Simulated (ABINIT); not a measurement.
Ge2W:

```
CELL_PARAMETERS angstrom
-1.66000 1.66000 4.09600
1.66000 -1.66000 4.09600
1.66000 1.66000 -4.09600
ATOMIC_POSITIONS crystal
W 0.00000 0.00000 0.00000
Ge 0.66670 0.66670 0.00000
Ge 0.33330 0.33330 0.00000
```

| Item | Value |
| --- | --- |
| Program | ABINIT 10.8.3 (patched build) |
| Task | relaxation of cell and atoms |
| Functional | PBEsol |
| Potentials or basis | JTH PAW PBE v2.0 |
| Cutoff | 599 eV |
| k mesh | 7 × 7 × 7 |
| Occupations | fermi-dirac, width 0.05 eV |
| Spin | no spin polarisation |

At the start: pressure -1.5 GPa; volume 15.05 Å³/atom.

Problem. Where does the relaxation end?

Solution. Over 7 steps the energy falls by 7.9 meV/atom and the volume is 14.98 Å³/atom (-0.5 %); space group I4/mmm (No. 139, to 0.05 Å).

Step by step:
```
step  energy change (eV)  largest force (eV/Å)  pressure (GPa)  volume (Å³)
   1              0.0000                0.6560           -1.51        45.15
   2             -0.0093                0.5233           -0.53        44.94
   3             -0.0217                0.0852            1.31        44.61
   4             -0.0230                0.0352            0.79        44.73
   5             -0.0237                0.0012           -0.01        44.93
   6             -0.0237                0.0017           -0.02        44.93
   7             -0.0237                0.0016           -0.01        44.93
```

Final structure:
```
W Ge
1.0
    -1.65517    1.65517    4.09976
     1.65517   -1.65517    4.09976
     1.65517    1.65517   -4.09976
W Ge
1 2
Direct
  0.00000 0.00000 0.00000
  0.66253 0.66253 0.00000
  0.33747 0.33747 0.00000
```

Caveat: the k mesh is coarse (spacing up to 0.38 Å⁻¹), so the values aren't converged; the PAW data sets were made with another functional, which shifts forces and pressure a little.

Timing: the PBEsol cell relaxation behind this (3 atoms in its input) took 15 min on one thread of Arm Neoverse V1. The command was `abinit run.abi > log 2>&1`. The host was shared with other jobs, which can slow a run.
